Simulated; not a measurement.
**C: a frozen normal mode**

Aim: for C, freeze in mode 6 at growing amplitude.

Method: DFT r2SCAN, scalar-relativistic, plane waves, PAW.

2 further runs of the same task are left out: 2 set aside as unsound or not needed. Runs told in other sessions of the task aren't counted.

## (1) The structure to begin with

The structure is orthorhombic, space group Fmmm (No. 69). Conventional cell: a = 2.456 Å, b = 4.254 Å, c = 7.124 Å, α = 90.00°, β = 90.00°, γ = 90.00°. C (site symmetry m2m) is surrounded by 3 C at 1.42 Å.

As a file:

```
CELL_PARAMETERS angstrom
1.22792 2.12676 0.00000
1.22792 -2.12676 0.00000
0.00000 0.00000 -7.12353
ATOMIC_POSITIONS crystal
C 0.16670 0.83330 0.00000
C 0.66670 0.33330 0.50000
C 0.83330 0.16670 0.00000
C 0.33330 0.66670 0.50000
```

It is built from the cell relaxed beforehand with the same method (9.30 Å³/atom).

## (2) Zero of energy

The cell is repeated 2 times, 4 atoms in all. The reference gives a free energy of -1006.6633 eV, pressure 0.01 GPa, largest force 0.014 eV/Å and gap on the mesh none (metal). It was computed beforehand with the settings of the runs below.

## (3) Setting up a frozen normal mode

Mode 6 of the phonon run on this cell, counted from the lowest, is frozen in: each atom moves by x times its row below, so x is the largest displacement.

```
atom     ux     uy      uz
  C1  0.000  0.000  -1.000
  C2  0.000  0.000   1.000
  C3  0.000  0.000  -1.000
  C4  0.000  0.000   1.000
```

## (4) Point x = -0.200 Å

The input, input.yaml:

```yaml
crystal:
  lattice:
    - [1.2279212041, 2.1267565396, 0.0]
    - [1.2279212041, -2.1267565396, 0.0]
    - [0.0, 0.0, -7.1235273225]
  atoms:
    - { symbol: C, position: [0.1667039277, 0.8332960723, -0.0280759785] }
    - { symbol: C, position: [0.6667039277, 0.3332960723, 0.5280759785] }
    - { symbol: C, position: [0.8332960723, 0.1667039277, -0.0280759785] }
    - { symbol: C, position: [0.3332960723, 0.6667039277, 0.5280759785] }
basis:
  ecutwfc: 500
kpoints:
  mp_grid: { grid: [12, 12, 4] }
hamiltonian:
  xc: r2scan
scf:
  occupations: { method: gaussian, width: 0.05 }
output:
  forces: true
  stress: true
  eigenvalues: true
```

Launch:

```bash
dft run input.yaml --threads 2 --pin off --max-ram 5120MiB --backend cpu --events-out ev --progress --plain --runs-dir out
```

Log, shortened:

```text
Warning: RAYON_NUM_THREADS=2 ignored (pool sized by the plan → 2); use --threads N
[...]
Pseudopotentials: kind: paw
Pseudopotential: C, paw, valence charge 4, recommended cutoff 500 eV (meta_gga), C.paw
Functional definition: r2SCAN
[...]
Crystal: 4 atoms, lattice volume = 37.206 Å³
Basis set: ecut = 500 eV, 955 PW (Γ), exchange–correlation on 72×72×216 points (64 copies of the dense FFT grid, shifted against one another)
Bands: 12, of which v1, the nominal top of the filled ones, is band 8 counted from 1 (7 counted from 0)
Symmetry: 8 space group operations
Space group: Cmme (ITA 67), of the structure as read, at distance tolerance 3.3e-5 Å
k-points: 129 of 576
[...]
SCF iter   1: F=—  HF=-1006.556237 eV  |F-HF|=—  |Δ(HF+E_count)|=         —  Δρ=7.46e-3  dr2=6.41e-3  dr2_τ=8.27e-1  ethr=1.77e-3  ⟨swp⟩=6.5  Hψ=9151  notcnv=0
[...]
SCF iter   6: F=-1006.632197 eV  HF=-1006.632197 eV  |F-HF|=4.26e-9  |Δ(HF+E_count)|=   7.74e-8  Δρ=2.28e-5  dr2=8.82e-8  dr2_τ=8.47e-9  ethr=6.25e-10  ⟨swp⟩=4.5  Hψ=8532  notcnv=0
[...]
SCF converged after 6 iterations
Free energy (F): -1006.632197 eV
[...]
E sigma→0 (E₀):  -1006.632197 eV
Entropy (-TS):   -0.000000 eV (-0.000 meV/atom)
Fermi energy:    6.367343 eV
[...]
--- Forces (eV/Å), atoms counted from 1 ---
  atom   1  C      0.00000000    -0.01609660    -0.09737322
  atom   2  C      0.00000000    -0.01609660     0.09737322
  atom   3  C      0.00000000     0.01609660    -0.09737322
  atom   4  C      0.00000000     0.01609660     0.09737322
[...]
--- Stress (GPa, compression-positive) ---
        0.205646       0.000000       0.000000
        0.000000      -0.442698       0.000000
        0.000000       0.000000       1.766705
  P = ⅓ Tr σ = 0.5099 GPa (5.099 kbar)
--- Band table (eV; the first three rows and the last of 129) ---
  k-point 0: bands = ["-14.6075", "-14.3390", "-2.5587", "-0.8268", "3.1205", "3.1424", "3.1550", "3.1581", "10.2627", "15.1008", "15.1199", "15.1536"]
[...]
```

It took 3 s on 2 threads of Arm Neoverse V2, shared host; peak memory 0.4 GiB.

## (5) Point x = 0.150 Å

The input, input.yaml:

```yaml
crystal:
  lattice:
    - [1.2279212041, 2.1267565396, 0.0]
    - [1.2279212041, -2.1267565396, 0.0]
    - [0.0, 0.0, -7.1235273225]
  atoms:
    - { symbol: C, position: [0.1667039277, 0.8332960723, 0.0210569839] }
    - { symbol: C, position: [0.6667039277, 0.3332960723, 0.4789430161] }
    - { symbol: C, position: [0.8332960723, 0.1667039277, 0.0210569839] }
    - { symbol: C, position: [0.3332960723, 0.6667039277, 0.4789430161] }
basis:
  ecutwfc: 500
kpoints:
  mp_grid: { grid: [12, 12, 4] }
hamiltonian:
  xc: r2scan
scf:
  occupations: { method: gaussian, width: 0.05 }
output:
  forces: true
  stress: true
  eigenvalues: true
  write_density: true
  write_potential: true
  elf: true
  volumetric_format: npy
```

Launch:

```bash
dft run input.yaml --threads 2 --pin off --max-ram 5120MiB --backend cpu --events-out ev --progress --plain --runs-dir out
```

Log, shortened:

```text
Warning: RAYON_NUM_THREADS=2 ignored (pool sized by the plan → 2); use --threads N
[...]
Pseudopotentials: kind: paw
Pseudopotential: C, paw, valence charge 4, recommended cutoff 500 eV (meta_gga), C.paw
Functional definition: r2SCAN
[...]
Crystal: 4 atoms, lattice volume = 37.206 Å³
Basis set: ecut = 500 eV, 955 PW (Γ), exchange–correlation on 72×72×216 points (64 copies of the dense FFT grid, shifted against one another)
Bands: 12, of which v1, the nominal top of the filled ones, is band 8 counted from 1 (7 counted from 0)
Symmetry: 8 space group operations
Space group: Cmme (ITA 67), of the structure as read, at distance tolerance 3.3e-5 Å
k-points: 129 of 576
[...]
SCF iter   1: F=—  HF=-1006.571874 eV  |F-HF|=—  |Δ(HF+E_count)|=         —  Δρ=7.49e-3  dr2=6.15e-3  dr2_τ=8.27e-1  ethr=1.77e-3  ⟨swp⟩=6.4  Hψ=9061  notcnv=0
[...]
SCF iter   7: F=-1006.647849 eV  HF=-1006.647849 eV  |F-HF|=2.03e-10  |Δ(HF+E_count)|=   1.02e-8  Δρ=6.98e-6  dr2=7.45e-9  dr2_τ=8.36e-10  ethr=4.73e-10  ⟨swp⟩=6.2  Hψ=9563  notcnv=0
[...]
SCF converged after 7 iterations
Free energy (F): -1006.647849 eV
[...]
E sigma→0 (E₀):  -1006.647845 eV
Entropy (-TS):   -0.000007 eV (-0.002 meV/atom)
Fermi energy:    6.374460 eV
[...]
--- Forces (eV/Å), atoms counted from 1 ---
  atom   1  C      0.00000000    -0.01568119     0.06106372
  atom   2  C      0.00000000    -0.01568119    -0.06106372
  atom   3  C      0.00000000     0.01568119     0.06106372
  atom   4  C      0.00000000     0.01568119    -0.06106372
[...]
--- Stress (GPa, compression-positive) ---
        0.245862       0.000000       0.000000
        0.000000      -0.286930       0.000000
        0.000000       0.000000       0.872341
  P = ⅓ Tr σ = 0.2771 GPa (2.771 kbar)
--- Band table (eV; the first three rows and the last of 129) ---
  k-point 0: bands = ["-14.5866", "-14.3568", "-2.5093", "-0.8906", "3.1237", "3.1430", "3.1528", "3.1531", "10.2752", "15.1098", "15.1242", "15.1523"]
[...]
```

Run time: 4.4 s. Hardware: 2 threads of Arm Neoverse V2, shared host; peak memory 0.41 GiB.

Axes a, b and c in the maps are those of this run's conventional cell (a, b, c = 2.456, 4.254, 7.124 Å).

Density in a lattice plane of the grid's cell (edges 4.25 and 7.12 Å, at 0.000 of the third edge), which holds C.

Ten even steps from '0' (0.01 e/Å³) to '9' (1.98 e/Å³):
```
99886210126889
44443100013444
11111000001111
00000000000000
00000000000000
00000000000000
00011111111100
00134444444310
01268899988621
01368899988631
00135554555310
00011111111100
00000000000000
00000000000000
00000000000000
00000000000000
00000000000000
11111000001111
45553100013555
99886310136889
```
Columns run along the first of these edges and rows up along the second, over one cell in 14 and 20 even steps from the bottom left corner. Atoms in the plane (fractional): C at (0.17, 0.98), C at (0.67, 0.52), C at (0.83, 0.98), C at (0.33, 0.52).

ELF in the same plane.

Ten even steps from ' ' (0.00) to '@' (0.94):
```
@@##..::++==..  ..==++::..##
@@%%******--      --******%%
********==::      ::==******
::::::::..          ..::::::
                            
      ..::::::::::::::..    
    ::==**************==::  
    --******%%@@%%******--  
  ..==++::..##@@##..::++==..
  ..==++..  ##@@##  ..++==..
    --**++++%%@@%%++++**--  
    ::++****######****++::  
    ..::==============::..  
          ....  ....        
                            
  ....                  ....
========::..      ..::======
####****++::      ::++****##
@@%%++++**--      --**++++%%
@@##  ..++==..  ..==++..  ##
```
Columns run along the first of these edges and rows up along the second, over one cell in 14 and 20 even steps from the bottom left corner. Atoms in the plane (fractional): C at (0.17, 0.98), C at (0.67, 0.52), C at (0.83, 0.98), C at (0.33, 0.52).

Both are smooth fields of the valence electrons: close to the nuclei they are not physical.

The highest ELF values outside the cores: 0.94 on the C–C line, 0.7 Å from C.

## (6) Point x = -0.100 Å

The input, input.yaml:

```yaml
crystal:
  lattice:
    - [1.2279212041, 2.1267565396, 0.0]
    - [1.2279212041, -2.1267565396, 0.0]
    - [0.0, 0.0, -7.1235273225]
  atoms:
    - { symbol: C, position: [0.1667039277, 0.8332960723, -0.0140379893] }
    - { symbol: C, position: [0.6667039277, 0.3332960723, 0.5140379893] }
    - { symbol: C, position: [0.8332960723, 0.1667039277, -0.0140379893] }
    - { symbol: C, position: [0.3332960723, 0.6667039277, 0.5140379893] }
basis:
  ecutwfc: 500
kpoints:
  mp_grid: { grid: [12, 12, 4] }
hamiltonian:
  xc: r2scan
scf:
  occupations: { method: gaussian, width: 0.05 }
output:
  forces: true
  stress: true
  eigenvalues: true
  write_density: true
  write_potential: true
  elf: true
  volumetric_format: npy
```

Launch:

```bash
dft run input.yaml --threads 2 --pin off --max-ram 5120MiB --backend cpu --events-out ev --progress --plain --runs-dir out
```

Log, shortened:

```text
[...]
SCF converged after 7 iterations
Free energy (F): -1006.657264 eV
[...]
E sigma→0 (E₀):  -1006.657240 eV
Entropy (-TS):   -0.000048 eV (-0.012 meV/atom)
Fermi energy:    6.379049 eV
[...]
--- Forces (eV/Å), atoms counted from 1 ---
  atom   1  C      0.00000000    -0.01566100    -0.03441276
  atom   2  C      0.00000000    -0.01566100     0.03441276
  atom   3  C     -0.00000000     0.01566100    -0.03441276
  atom   4  C     -0.00000000     0.01566100     0.03441276
[...]
--- Stress (GPa, compression-positive) ---
        0.272814       0.000000       0.000000
        0.000000      -0.178908       0.000000
        0.000000       0.000000       0.277003
  P = ⅓ Tr σ = 0.1236 GPa (1.236 kbar)
--- Band table (eV; the first three rows and the last of 129) ---
  k-point 0: bands = ["-14.5729", "-14.3694", "-2.4744", "-0.9356", "3.1253", "3.1429", "3.1493", "3.1509", "10.2855", "15.1155", "15.1266", "15.1508"]
[...]
```

Run time: 4.4 s. Hardware: 2 threads of Arm Neoverse V2, shared host; peak memory 0.41 GiB.

Axes a, b and c in the maps are those of this run's conventional cell (a, b, c = 2.456, 4.254, 7.124 Å).

Density in a lattice plane of the grid's cell (edges 4.25 and 7.12 Å, at 0.000 of the third edge), which holds C.

Ten even steps from '0' (0.01 e/Å³) to '9' (2.05 e/Å³):
```
55554100014555
12221000001222
00000000000000
00000000000000
00000000000000
00000000000000
00000000000000
00012221222100
00145555555410
01268899988621
01257788877521
00123433343210
00001111111000
00000000000000
00000000000000
00000000000000
11110000000111
33432100012343
88775210125778
99886210126889
```
Columns run along the first of these edges and rows up along the second, over one cell in 14 and 20 even steps from the bottom left corner. Atoms in the plane (fractional): C at (0.17, 0.01), C at (0.67, 0.49), C at (0.83, 0.01), C at (0.33, 0.49).

ELF in the same plane.

Values, 12 rows by 8 columns:
```
0.79 0.65 0.62 0.24 0.02 0.24 0.62 0.65
0.31 0.35 0.28 0.06 0.01 0.06 0.28 0.35
0.01 0.01 0.01 0.01 0.01 0.01 0.01 0.01
0.01 0.06 0.28 0.35 0.31 0.35 0.28 0.06
0.02 0.24 0.62 0.65 0.79 0.65 0.62 0.24
0.03 0.34 0.35 0.16 0.94 0.16 0.35 0.34
0.02 0.30 0.59 0.56 0.88 0.56 0.59 0.30
0.01 0.10 0.41 0.48 0.48 0.48 0.41 0.10
0.02 0.02 0.02 0.02 0.02 0.02 0.02 0.02
0.48 0.48 0.41 0.10 0.01 0.10 0.41 0.48
0.88 0.55 0.59 0.29 0.02 0.29 0.59 0.55
0.94 0.19 0.34 0.34 0.03 0.34 0.34 0.19
```
Columns run along the first of these edges and rows up along the second, over one cell in 8 and 12 even steps from the bottom left corner. Atoms in the plane (fractional): C at (0.17, 0.01), C at (0.67, 0.49), C at (0.83, 0.01), C at (0.33, 0.49).

Both are smooth fields of the valence electrons: close to the nuclei they are not physical.

Maxima of ELF outside the ion cores: 0.94 on the C–C line, 0.7 Å from C.

[end of part 1 of 2]
